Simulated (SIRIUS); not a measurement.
# LiO under changes of volume

One of the cells (8.339 Å³/atom); the others are scaled copies at fixed shape and fractional positions:

```
CELL_PARAMETERS angstrom
2.55493 0.00000 0.00000
0.00000 2.55493 0.00000
0.00000 0.00000 2.55493
ATOMIC_POSITIONS crystal
O 0.00000 0.00000 0.00000
Li 0.50000 0.50000 0.50000
```

The cell comes from a database or a generator and needn't be the stable form of this composition.

```yaml
Program: SIRIUS 7.10.0
Functional: PBEsol
Potentials_or_basis: PseudoDojo 0.4.1 PBEsol standard (scalar relativistic)
Cutoff: 1152 eV
Density_cutoff: 4606 eV
k_mesh: 10 × 10 × 10
Occupations: fermi-dirac, width 0.05 eV
Spin: no spin polarisation
```

| volume (Å³/atom) | energy over the lowest point (meV/atom) | pressure (GPa) |
| --- | --- | --- |
| 7.685 | 0.00 | -3.7 |
| 7.848 | 4.65 | -5.3 |
| 8.012 | 10.90 | -6.8 |
| 8.339 | ? | ? |
| 8.502 | 37.61 | -10.3 |
| 8.666 | 48.68 | -11.3 |

Question: What does the run at 8.339 Å³/atom give?

Answer: Energy over the lowest point 27.53 meV/atom; pressure -9.3 GPa.

Worked out: A Birch-Murnaghan fit of order 3 (a polynomial in V^(-2/3)) to the other rows has no minimum within the range. It gives 27.57 meV/atom at 8.339 Å³/atom, against the run's 27.53, and -dE/dV = -9.3 GPa, against -9.3.

Energies are extrapolated to zero smearing.

Caveats: an odd number of electrons without spin polarisation forces a metal; a magnetic or distorted state may lie lower.

Cost: 6 timed runs behind this (PBEsol single point; inputs of 2 atoms) took 11 to 13 s of wall time each (median 12 s), on one thread of Arm Neoverse V2. The hosts were shared with other jobs, which can slow a run.
